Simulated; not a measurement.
# Ti2WC3: from a guess to a relaxed structure, part 3 of 3

The task: take a trial cell of Ti2WC3 to zero force and stress.

DFT PBE, scalar-relativistic, plane waves, PAW. Earlier steps stand in the parts before.

## (7) Checking the result

The run converged and reported no error, with warnings (band overlap at count, metallic iterate, unresolved pair at count). Its log warns: «a fill by count may have filled part of one level: at k-index 0 the highest filled band, 16.367053 eV, and the lowest empty band, 16.367053 eV, stand 7.105e-15 eV apart ...»

Look at the input: scf.occupations.method is fixed; scf.occupations.width is missing. What could go wrong: fixed occupations where they can't hold. The run converged, but that does not make its result sound.

The way back: set scf.occupations.method to gaussian and scf.occupations.width to 0.1.

| run | ending | energy change | pressure (GPa) | gap (eV) | force (eV/Å) | cycles | time |
| --- | --- | --- | --- | --- | --- | --- | --- |
| step 5 | converged | 0 | 0.0 | 0.00 | 0.00 | - | 2.8 min |
| altered | converged | +25.0 meV/atom (σ→0) | 0.5 | 0.00 | 0.49 | 8 | 43 s |

Changing the smearing moves the energy by +25.0 meV/atom (σ→0 values), and the pressure goes from 0.0 to 0.5 GPa and the largest force goes from 0.00 to 0.49 eV/Å.

## (8) Outcome

The summary covers parts 1 to 3. Changes of volume or cell count from the first structure of part 1.

```
                              quantity                                                                       value
symmetry at the end (tolerance 0.05 Å)                                                   space group R32 (No. 155)
                     conventional cell  a = 5.178 Å, b = 5.178 Å, c = 8.298 Å, α = 90.00°, β = 90.00°, γ = 120.00°
                                volume                                                               10.71 Å³/atom
              energy over the elements                                                               -0.08 eV/atom
                       gap on the mesh                                                                none (metal)
```

What this shows: The space group R32 (No. 155) is kept, and the volume per atom shrinks by 23.8 % from the first guess. It lies below the elements, which doesn't yet make it stable: competing phases were not computed in this session. No finished test with a distortion of lower symmetry is shown, so the end may be a saddle point. The runs treat W without spin-orbit coupling. Other magnetic orders were not searched.

Run times: 5 of the runs behind this (inputs of 6 atoms) took 6.5 s to 2.8 min of wall time each (median 43 s), on one thread of Intel Xeon Platinum 8259CL (Skylake/Cascade Lake). Among them: PBE single point (2 runs), 6.5 to 27 s each; PBE cell relaxation (2 runs), 67 s to 2.8 min each. Launch command: `dft run input.yaml --threads 1 --pin off --max-ram 2560MiB --backend cpu --events-out ev --progress --plain --runs-dir out`. Each time covers all that its run computed. The hosts were shared, and the program was a development build.
